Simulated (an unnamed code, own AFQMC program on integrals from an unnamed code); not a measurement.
# TiN (quartet): quantum Monte Carlo beside coupled cluster, def2-SVP

Aim: compute TiN (quartet) with auxiliary-field quantum Monte Carlo on the same integrals as coupled cluster, and set the energies side by side.

Program: unnamed code, Gaussian basis, and an in-house AFQMC program on its integrals; all values are calculated. Level of theory: def2-SVP, frozen cores. These are calculated values, not measurements.

The runs, in order: PBE (unrestricted); r2SCAN (unrestricted); PBE0 (unrestricted); B3LYP (unrestricted); wB97M-V (unrestricted); B2PLYP (unrestricted); CCSD(T) on UHF; CCSDT(Q) on UHF; CCSD(T) on UHF; CCSD(T) on UHF; PBE (unrestricted); r2SCAN (unrestricted); PBE0 (unrestricted); B3LYP (unrestricted); wB97M-V (unrestricted); B2PLYP (unrestricted); Phaseless AFQMC, CISD trial on UHF.

3 further runs of the same task are left out: 3 that didn't finish.

**1. The system**

The geometry is a PBE0/def2-TZVP stationary point (not a proven minimum) of the parent state, kept for this charge and spin.

2 atoms, charge 0, spin multiplicity 4.

Atoms are counted from 1 here; the program's logs count them from 0.

Bond lengths: Ti1–N2 1.543 Å.

**2. PBE (unrestricted)**

Contents of in.yaml:

```yaml
crystal:
  periodic: [false, false, false]
  atoms:
    - {symbol: Ti, position_ang: [0.000000, 0.000000, 0.000000]}
    - {symbol: N, position_ang: [0.000000, 0.000000, 1.542510]}
basis:
  gaussian: {orbitals: def2-SVP}
magnetization: {spin_polarized: true, initial_magnetization: 3}
hamiltonian: {xc: {name: PBE}}
output: {orbitals: {seedname: orbitals}}
```

On the command line:

```bash
$ dft run in.yaml --threads 1 --pin off --events-out ev --progress --plain --max-ram 8192MiB --backend cpu
```

What it wrote:

```text
Functional definition: PBE
  name "PBE"
  cite "Perdew, Burke & Ernzerhof, Phys. Rev. Lett. 77, 3865 (1996) doi:10.1103/PhysRevLett.77.3865"
  parent pbe
  parameter kappa = 0.804
  parameter beta = 0.06672455060314922
  exchange = pbe_x(kappa = kappa, mu = beta*pi^2/3)
  correlation = pbe_c(beta = beta)
552 factors; their error is unknown
mean field evaluation 1: about -24579.8473 eV, gradient 3.6e1 eV
mean field evaluation 2: about -24548.7867 eV, gradient 7.3e1 eV
mean field evaluation 4: about -24580.1680 eV, gradient 4.6e1 eV
mean field evaluation 8: about -24588.6742 eV, gradient 6.3e-2 eV
mean field evaluation 16: about -24588.6543 eV, gradient 6.0e-5 eV
mean field evaluation 32: about -24588.6543 eV, gradient 1.6e-5 eV
mean field evaluation 64: about -24587.0900 eV, gradient 1.3e0 eV
mean field evaluation 96: about -24588.0542 eV, gradient 1.0e-2 eV
mean field -24588.65427681 eV, -903.6163778842 hartree, gradient 3.0e-5 eV, S^2 3.753694; 9 other end points of the search recorded, 0 dependent functions left out
reference -24588.65432697 eV, -903.6163797275 hartree; 16, 13 occupied and 29, 32 virtual orbitals, 552 factors
Total energy: -24588.65432697 eV, -903.6163797275 hartree
```

Run time: 7.5 s. Hardware: 1 thread of AMD EPYC 7R13 (Zen 3), shared host; peak memory 1.6 GiB.

From the report: ⟨S²⟩ of the determinant 3.754 (pure quartet: 3.75).

**3. r2SCAN (unrestricted)**

Edit in.yaml of step 2 so:

```diff
@@ -8,3 +8,2 @@
 magnetization: {spin_polarized: true, initial_magnetization: 3}
-hamiltonian: {xc: {name: PBE}}
-output: {orbitals: {seedname: orbitals}}
+hamiltonian: {xc: {name: r2SCAN}}
```

Launched as before.

What it wrote:

```text
Functional definition: r2SCAN
  name "r2SCAN"
  cite "Furness, Kaplan, Ning, Perdew & Sun, J. Phys. Chem. Lett. 11, 8208 (2020) doi:10.1021/acs.jpclett.0c02405"
  cite "Furness, Kaplan, Ning, Perdew & Sun, J. Phys. Chem. Lett. 11, 9248 (2020) doi:10.1021/acs.jpclett.0c03077"
  parent r2scan
  parameter k0 = 0.174
  parameter k1 = 0.065
  parameter a1 = 4.9479
  exchange = r2scan_x(k0 = k0, k1 = k1, a1 = a1)
  correlation = r2scan_c
552 factors; their error is unknown
mean field evaluation 1: about -24586.8303 eV, gradient 3.3e1 eV
mean field evaluation 2: about -24559.9823 eV, gradient 6.2e1 eV
mean field evaluation 4: about -24592.9640 eV, gradient 2.1e1 eV
mean field evaluation 8: about -24594.8448 eV, gradient 7.3e-2 eV
mean field evaluation 16: about -24594.8251 eV, gradient 3.0e-4 eV
mean field evaluation 32: about -24594.8087 eV, gradient 1.7e0 eV
mean field -24594.82507085 eV, -903.8431503827 hartree, gradient 2.0e-5 eV, S^2 3.757029; 3 other end points of the search recorded, 0 dependent functions left out
reference -24594.82510381 eV, -903.8431515937 hartree; 16, 13 occupied and 29, 32 virtual orbitals, 552 factors
Total energy: -24594.82510381 eV, -903.8431515937 hartree
```

Wall time 6 s (1 thread of AMD EPYC 7R13 (Zen 3), shared host); peak memory 1.6 GiB.

From the report: ⟨S²⟩ of the determinant 3.757 (pure quartet: 3.75).

**4. PBE0 (unrestricted)**

Edit in.yaml of step 3 so:

```diff
@@ -8,2 +8,3 @@
 magnetization: {spin_polarized: true, initial_magnetization: 3}
-hamiltonian: {xc: {name: r2SCAN}}
+hamiltonian: {xc: {name: PBE0}}
+output: {orbitals: {seedname: orbitals}}
```

Launched as before.

What it wrote:

```text
Functional definition: PBE0
  name "PBE0"
  cite "Adamo & Barone, J. Chem. Phys. 110, 6158 (1999) doi:10.1063/1.478522"
  cite "Perdew, Burke & Ernzerhof, Phys. Rev. Lett. 77, 3865 (1996) doi:10.1103/PhysRevLett.77.3865"
  parent pbe
  parameter a = 0.25
  parameter kappa = 0.804
  parameter beta = 0.06672455060314922
  exchange = (1 - a)*pbe_x(kappa = kappa, mu = beta*pi^2/3) + a*exact_x
  correlation = pbe_c(beta = beta)
494 factors; integrals over basis functions are off by at most 9.6e-4 eV
mean field evaluation 1: about -24584.1964 eV, gradient 3.2e1 eV
mean field evaluation 2: about -24556.2859 eV, gradient 8.7e1 eV
mean field evaluation 4: about -24588.9072 eV, gradient 4.3e0 eV
mean field evaluation 8: about -24589.0483 eV, gradient 1.4e-1 eV
mean field evaluation 16: about -24589.0490 eV, gradient 1.9e-4 eV
mean field -24589.04902886 eV, -903.6308847544 hartree, gradient 3.1e-5 eV, S^2 3.755830; 2 other end points of the search recorded, 0 dependent functions left out
reference -24589.04906728 eV, -903.6308861665 hartree; 16, 13 occupied and 29, 32 virtual orbitals, 494 factors
Total energy: -24589.04906728 eV, -903.6308861665 hartree
```

It took 2.1 s on 1 thread of AMD EPYC 7R13 (Zen 3), shared host; peak memory 1.6 GiB.

From the report: ⟨S²⟩ of the determinant 3.756 (pure quartet: 3.75).

**5. B3LYP (unrestricted)**

Edit in.yaml of step 4 so:

```diff
@@ -8,3 +8,2 @@
 magnetization: {spin_polarized: true, initial_magnetization: 3}
-hamiltonian: {xc: {name: PBE0}}
-output: {orbitals: {seedname: orbitals}}
+hamiltonian: {xc: {name: B3LYP}}
```

The command is unchanged.

What it wrote (excerpt; [...] marks lines left out):

```text
Functional definition: B3LYP
  name "B3LYP"
  cite "Stephens, Devlin, Chabalowski & Frisch, J. Phys. Chem. 98, 11623 (1994) doi:10.1021/j100096a001"
  cite "Becke, Phys. Rev. A 38, 3098 (1988) doi:10.1103/PhysRevA.38.3098"
  cite "Lee, Yang & Parr, Phys. Rev. B 37, 785 (1988) doi:10.1103/PhysRevB.37.785"
  cite "Vosko, Wilk & Nusair, Can. J. Phys. 58, 1200 (1980) doi:10.1139/p80-159"
[...]
494 factors; integrals over basis functions are off by at most 9.6e-4 eV
[...]
mean field -24596.61915478 eV, -903.9090817507 hartree, gradient 7.4e-6 eV, S^2 3.753981; 3 other end points of the search recorded, 0 dependent functions left out
reference -24596.61934466 eV, -903.9090887289 hartree; 16, 13 occupied and 29, 32 virtual orbitals, 494 factors
Total energy: -24596.61934466 eV, -903.9090887289 hartree
```

It took 2 s on 1 thread of AMD EPYC 7R13 (Zen 3), shared host; peak memory 1.6 GiB.

From the report: ⟨S²⟩ of the determinant 3.754 (pure quartet: 3.75).

**6. wB97M-V (unrestricted)**

Edit in.yaml of step 5 so:

```diff
@@ -8,2 +8,3 @@
 magnetization: {spin_polarized: true, initial_magnetization: 3}
-hamiltonian: {xc: {name: B3LYP}}
+hamiltonian: {xc: {name: wB97M-V}}
+output: {orbitals: {seedname: orbitals}}
```

Same command.

What it wrote (excerpt; [...] marks lines left out):

```text
Functional definition: wB97M-V
  name "wB97M-V"
  cite "Mardirossian & Head-Gordon, J. Chem. Phys. 144, 214110 (2016) doi:10.1063/1.4952647"
  cite "Becke, J. Chem. Phys. 107, 8554 (1997) doi:10.1063/1.475007"
  cite "Vydrov & Van Voorhis, J. Chem. Phys. 133, 244103 (2010) doi:10.1063/1.3521275"
  # Of w^i u^j: cxij and so on, Table III.
[...]
  gx(w, u) = 1 - cx + cx01*u + cx10*w
  gss(w, u) = css00 + css04*u^4 + css10*w + css20*w^2 + css43*w^4*u^3
  gos(w, u) = cos00 + cos10*w + (cos20 + cos21*u)*w^2 + (cos60 + cos61*u)*w^6
[...]
      + integral(e_c_pw_mod_opposite_spin*gos(b97_w_opposite, b97_u_opposite)) + vv10(b, c)
494 factors; integrals over basis functions are off by at most 9.6e-4 eV
96 factors; integrals over basis functions are off by at most 3.1e-4 eV
[...]
mean field -24593.98157718 eV, -903.8121525621 hartree, gradient 7.1e-6 eV, S^2 3.753776; 3 other end points of the search recorded, 0 dependent functions left out
reference -24593.98162108 eV, -903.8121541751 hartree; 16, 13 occupied and 29, 32 virtual orbitals, 494 factors
Total energy: -24593.98162108 eV, -903.8121541751 hartree
```

It took 9.5 s on 1 thread of AMD EPYC 7R13 (Zen 3), shared host; peak memory 1.6 GiB.

From the report: ⟨S²⟩ of the determinant 3.754 (pure quartet: 3.75).

**7. B2PLYP (unrestricted)**

Edit in.yaml of step 6 so:

```diff
@@ -8,3 +8,3 @@
 magnetization: {spin_polarized: true, initial_magnetization: 3}
-hamiltonian: {xc: {name: wB97M-V}}
-output: {orbitals: {seedname: orbitals}}
+hamiltonian: {xc: {name: B2PLYP}}
+correlation: {electrons: outside_noble_gas}
```

Launched as before.

What it wrote (excerpt; [...] marks lines left out):

```text
Functional definition: B2PLYP
  name "B2PLYP"
  cite "Grimme, J. Chem. Phys. 124, 034108 (2006) doi:10.1063/1.2148954"
  cite "Becke, Phys. Rev. A 38, 3098 (1988) doi:10.1103/PhysRevA.38.3098"
  cite "Lee, Yang & Parr, Phys. Rev. B 37, 785 (1988) doi:10.1103/PhysRevB.37.785"
[...]
494 factors; integrals over basis functions are off by at most 9.6e-4 eV
[...]
mean field -24585.58984716 eV, -903.5037621718 hartree, gradient 5.7e-6 eV, S^2 3.758011; 4 other end points of the search recorded, 0 dependent functions left out
10 core orbitals not correlated: weight in the atoms' cores, before any rotation towards them, 0.982 or more for the frozen orbitals, at most 0.012 for the correlated occupied ones
reference -24585.58996467 eV, -903.5037664901 hartree; 6, 3 occupied and 29, 32 virtual orbitals, 494 factors
second order -8.45499529 eV of doubles, -0.00000000 eV of singles
Total energy: -24587.87281340 eV, -903.5876596335 hartree
```

Run time: 3.2 s. Hardware: 1 thread of AMD EPYC 7R13 (Zen 3), shared host; peak memory 1.6 GiB.

From the report: ⟨S²⟩ of the determinant 3.758 (pure quartet: 3.75).

**8. CCSD(T) on UHF**

Edit in.yaml of step 7 so:

```diff
@@ -8,3 +8,2 @@
 magnetization: {spin_polarized: true, initial_magnetization: 3}
-hamiltonian: {xc: {name: B2PLYP}}
-correlation: {electrons: outside_noble_gas}
+correlation: {method: ccsd_t, electrons: outside_noble_gas, hamiltonian_folder: ham}
```

On the command line:

```bash
$ dft run in.yaml --threads 1 --pin off --events-out ev --progress --plain --max-ram 24576MiB --backend cuda --devices 0, --max-vram 18GiB
```

What it wrote (excerpt; [...] marks lines left out):

```text
Functional definition: HF
  name "HF"
  cite "Fock, Z. Phys. 61, 126 (1930) doi:10.1007/BF01340294"
  parent pbe
[...]
494 factors; integrals over basis functions are off by at most 9.6e-4 eV
[...]
mean field -24560.31981079 eV, -902.5751054640 hartree, gradient 1.9e-6 eV, S^2 3.766717; 27 other end points of the search recorded, 0 dependent functions left out
determinant -24560.31981079 eV, -902.5751054640 hartree, with singles and doubles -24566.40021170 eV, -902.7985560759 hartree
determinant -24559.73774993 eV, -902.5537151216 hartree, with singles and doubles -24565.77742535 eV, -902.7756690997 hartree
determinant -24559.73675778 eV, -902.5536786610 hartree, with singles and doubles -24565.77609184 eV, -902.7756200941 hartree
determinant -24558.60079845 eV, -902.5119329254 hartree, with singles and doubles -24564.70630143 eV, -902.7363060215 hartree
[...]
determinant -24557.06127363 eV, -902.4553564321 hartree, with singles and doubles -24561.69622391 eV, -902.6256877131 hartree
determinant -24557.04656732 eV, -902.4548159852 hartree, with singles and doubles -24561.62772299 eV, -902.6231703506 hartree
determinant -24556.99361646 eV, -902.4528700768 hartree, with singles and doubles -24561.61584222 eV, -902.6227337404 hartree
10 core orbitals not correlated: weight in the atoms' cores, before any rotation towards them, 0.980 or more for the frozen orbitals, at most 0.013 for the correlated occupied ones
reference -24560.31981079 eV, -902.5751054640 hartree; 6, 3 occupied and 29, 32 virtual orbitals, 494 factors
second order -5.93457142 eV of doubles, -0.00000000 eV of singles
cycle   1  -6.07963583 eV  change    7.7e-4 eV  update   1.6e-3
[...]
cycle   9  -6.08205002 eV  change    1.9e-6 eV  update   6.3e-6
perturbative correction -0.45750887 eV, -0.0168131409 hartree
Total energy: -24566.85936968 eV, -902.8154298206 hartree
```

Run time: 41 s. Hardware: 1 × NVIDIA H100 80GB HBM3 with 1 thread of AMD EPYC 7R13 (Zen 3), shared host; peak host memory 1.6 GiB.

From the report: ⟨S²⟩ of the determinant 3.767 (pure quartet: 3.75); correlation -6.5396 eV; T1 0.042; largest double amplitude 0.08.

This run also writes the integrals to the folder ham.

**9. CCSDT(Q) on UHF**

Edit in.yaml of step 8 so:

```diff
@@ -8,2 +8,2 @@
 magnetization: {spin_polarized: true, initial_magnetization: 3}
-correlation: {method: ccsd_t, electrons: outside_noble_gas, hamiltonian_folder: ham}
+correlation: {method: ccsdt_q, electrons: outside_noble_gas}
```

Same command.

What it wrote (excerpt; [...] marks lines left out):

```text
Functional definition: HF
  name "HF"
  cite "Fock, Z. Phys. 61, 126 (1930) doi:10.1007/BF01340294"
  parent pbe
[...]
859 factors; integrals over basis functions are off by at most 1.8e-7 eV
[...]
mean field -24560.31987957 eV, -902.5751079916 hartree, gradient 2.1e-6 eV, S^2 3.766717; 26 other end points of the search recorded, 0 dependent functions left out
determinant -24560.31987957 eV, -902.5751079916 hartree, with singles and doubles -24566.40028551 eV, -902.7985587883 hartree
determinant -24559.73782154 eV, -902.5537177534 hartree, with singles and doubles -24565.77750054 eV, -902.7756718627 hartree
determinant -24559.73682943 eV, -902.5536812941 hartree, with singles and doubles -24565.77616682 eV, -902.7756228494 hartree
determinant -24558.60090092 eV, -902.5119366913 hartree, with singles and doubles -24564.70642535 eV, -902.7363105757 hartree
[...]
determinant -24557.06134407 eV, -902.4553590205 hartree, with singles and doubles -24561.69630525 eV, -902.6256907023 hartree
determinant -24557.04663791 eV, -902.4548185793 hartree, with singles and doubles -24561.62780654 eV, -902.6231734211 hartree
determinant -24556.99367985 eV, -902.4528724064 hartree, with singles and doubles -24561.61591406 eV, -902.6227363805 hartree
10 core orbitals not correlated: weight in the atoms' cores, before any rotation towards them, 0.980 or more for the frozen orbitals, at most 0.013 for the correlated occupied ones
reference -24560.31987957 eV, -902.5751079916 hartree; 6, 3 occupied and 29, 32 virtual orbitals, 859 factors
second order -5.93457659 eV of doubles, -0.00000000 eV of singles
cycle   1  -5.53951528 eV  change    4.0e-1 eV  update   1.7e-1
[...]
cycle  24  -6.56544184 eV  change    2.2e-7 eV  update   1.1e-6
perturbative correction -0.02837675 eV, -0.0010428262 hartree
Total energy: -24566.91369816 eV, -902.8174263551 hartree
```

Wall time 48 s (1 × NVIDIA H100 80GB HBM3 with 1 thread of AMD EPYC 7R13 (Zen 3), shared host); peak host memory 1.6 GiB.

From the report: ⟨S²⟩ of the determinant 3.767 (pure quartet: 3.75); correlation -6.5938 eV; T1 0.043; largest double amplitude 0.09.

**10. CCSD(T) on UHF**

Contents of in.yaml:

```yaml
crystal:
  periodic: [false, false, false]
  atoms:
    - {symbol: Ti, position_ang: [0.000000, 0.000000, 0.000000]}
    - {symbol: N, position_ang: [0.000000, 0.000000, 1.542510]}
basis:
  gaussian: {orbitals: def2-TZVPP}
magnetization: {spin_polarized: true, initial_magnetization: 3}
correlation: {method: ccsd_t, electrons: outside_noble_gas}
```

Same command.

What it wrote (excerpt; [...] marks lines left out):

```text
Functional definition: HF
  name "HF"
  cite "Fock, Z. Phys. 61, 126 (1930) doi:10.1007/BF01340294"
  parent pbe
[...]
642 factors; integrals over basis functions are off by at most 7.1e-4 eV
[...]
mean field -24565.35289060 eV, -902.7600677354 hartree, gradient 2.8e-6 eV, S^2 3.768475; 24 other end points of the search recorded, 0 dependent functions left out
determinant -24565.35289060 eV, -902.7600677354 hartree, with singles and doubles -24572.68236569 eV, -903.0294209768 hartree
determinant -24564.80322432 eV, -902.7398678720 hartree, with singles and doubles -24572.08767190 eV, -903.0075663831 hartree
determinant -24564.80148893 eV, -902.7398040976 hartree, with singles and doubles -24572.08202368 eV, -903.0073588150 hartree
determinant -24563.65182760 eV, -902.6975548232 hartree, with singles and doubles -24571.12716075 eV, -902.9722682492 hartree
[...]
determinant -24562.62544647 eV, -902.6598360123 hartree, with singles and doubles -24570.00050337 eV, -902.9308643544 hartree
determinant -24562.00203315 eV, -902.6369259954 hartree, with singles and doubles -24569.30404676 eV, -902.9052700460 hartree
determinant -24561.78505164 eV, -902.6289520720 hartree, with singles and doubles -24569.29325536 eV, -902.9048734692 hartree
10 core orbitals not correlated: weight in the atoms' cores, before any rotation towards them, 0.979 or more for the frozen orbitals, at most 0.015 for the correlated occupied ones
reference -24565.35289060 eV, -902.7600677354 hartree; 6, 3 occupied and 79, 82 virtual orbitals, 642 factors
second order -7.23914831 eV of doubles, -0.00000000 eV of singles
cycle   1  -7.25476153 eV  change   -5.9e-1 eV  update   2.7e-2
[...]
cycle  11  -7.30357690 eV  change   -9.4e-6 eV  update   1.0e-5
perturbative correction -0.58305744 eV, -0.0214269657 hartree
Total energy: -24573.23952494 eV, -903.0498962016 hartree
```

Wall time 45 s (1 × NVIDIA H100 80GB HBM3 with 1 thread of AMD EPYC 7R13 (Zen 3), shared host); peak host memory 1.6 GiB.

From the report: ⟨S²⟩ of the determinant 3.768 (pure quartet: 3.75); correlation -7.8866 eV; T1 0.043; largest double amplitude 0.06.

**11. CCSD(T) on UHF**

Edit in.yaml of step 10 so:

```diff
@@ -6,3 +6,3 @@
 basis:
-  gaussian: {orbitals: def2-TZVPP}
+  gaussian: {orbitals: "def2-QZVPP.json"}
 magnetization: {spin_polarized: true, initial_magnetization: 3}
```

Same command.

What it wrote (excerpt; [...] marks lines left out):

```text
Functional definition: HF
  name "HF"
  cite "Fock, Z. Phys. 61, 126 (1930) doi:10.1007/BF01340294"
  parent pbe
[...]
986 factors; integrals over basis functions are off by at most 9.7e-4 eV
[...]
mean field -24565.85211687 eV, -902.7784139625 hartree, gradient 1.9e-6 eV, S^2 3.768847; 21 other end points of the search recorded, 0 dependent functions left out
determinant -24565.85211687 eV, -902.7784139625 hartree, with singles and doubles -24573.58623976 eV, -903.0626377361 hartree
determinant -24565.30155219 eV, -902.7581810836 hartree, with singles and doubles -24572.98889754 eV, -903.0406858145 hartree
determinant -24563.90405441 eV, -902.7068239874 hartree, with singles and doubles -24571.71558178 eV, -902.9938923234 hartree
determinant -24563.31095119 eV, -902.6850278461 hartree, with singles and doubles -24571.06949737 eV, -902.9701491591 hartree
[...]
determinant -24562.62790888 eV, -902.6599265042 hartree, with singles and doubles -24568.70682059 eV, -902.8833223889 hartree
determinant -24562.58568144 eV, -902.6583746743 hartree, with singles and doubles -24568.71014422 eV, -902.8834445301 hartree
determinant -24562.29133785 eV, -902.6475577468 hartree, with singles and doubles -24570.24214596 eV, -902.9397445558 hartree
10 core orbitals not correlated: weight in the atoms' cores, before any rotation towards them, 0.978 or more for the frozen orbitals, at most 0.015 for the correlated occupied ones
reference -24565.85211687 eV, -902.7784139625 hartree; 6, 3 occupied and 134, 137 virtual orbitals, 986 factors
second order -7.65577589 eV of doubles, -0.00000000 eV of singles
cycle   1  -7.58287224 eV  change   -6.1e-1 eV  update   2.9e-2
[...]
cycle  19  -7.64426961 eV  change   -6.0e-6 eV  update   5.1e-6
perturbative correction -0.61690001 eV, -0.0226706571 hartree
Total energy: -24574.11328649 eV, -903.0820063461 hartree
```

Wall time 53 s (1 × NVIDIA H100 80GB HBM3 with 1 thread of AMD EPYC 7R13 (Zen 3), shared host); peak host memory 1.6 GiB.

From the report: ⟨S²⟩ of the determinant 3.769 (pure quartet: 3.75); correlation -8.2612 eV; T1 0.043; largest double amplitude 0.06.

**12. PBE (unrestricted)**

Contents of in.yaml:

```yaml
crystal:
  periodic: [false, false, false]
  atoms:
    - {symbol: Ti, position_ang: [0.000000, 0.000000, 0.000000]}
    - {symbol: N, position_ang: [0.000000, 0.000000, 1.542510]}
basis:
  gaussian: {orbitals: def2-TZVP}
magnetization: {spin_polarized: true, initial_magnetization: 3}
hamiltonian: {xc: {name: PBE}}
output: {orbitals: {seedname: orbitals}}
```

On the command line:

```bash
$ dft run in.yaml --threads 1 --pin off --events-out ev --progress --plain --max-ram 8192MiB --backend cpu
```

What it wrote (excerpt; [...] marks lines left out):

```text
Functional definition: PBE
  name "PBE"
  cite "Perdew, Burke & Ernzerhof, Phys. Rev. Lett. 77, 3865 (1996) doi:10.1103/PhysRevLett.77.3865"
  parent pbe
[...]
568 factors; their error is unknown
[...]
mean field -24593.53487757 eV, -903.7957366542 hartree, gradient 1.3e-5 eV, S^2 3.754196; 12 other end points of the search recorded, 0 dependent functions left out
reference -24593.53492017 eV, -903.7957382196 hartree; 16, 13 occupied and 60, 63 virtual orbitals, 568 factors
Total energy: -24593.53492017 eV, -903.7957382196 hartree
```

Wall time 10 s (1 thread of AMD EPYC 7R13 (Zen 3), shared host); peak memory 1.6 GiB.

From the report: ⟨S²⟩ of the determinant 3.754 (pure quartet: 3.75).

(Continued in part 2 of 2.)
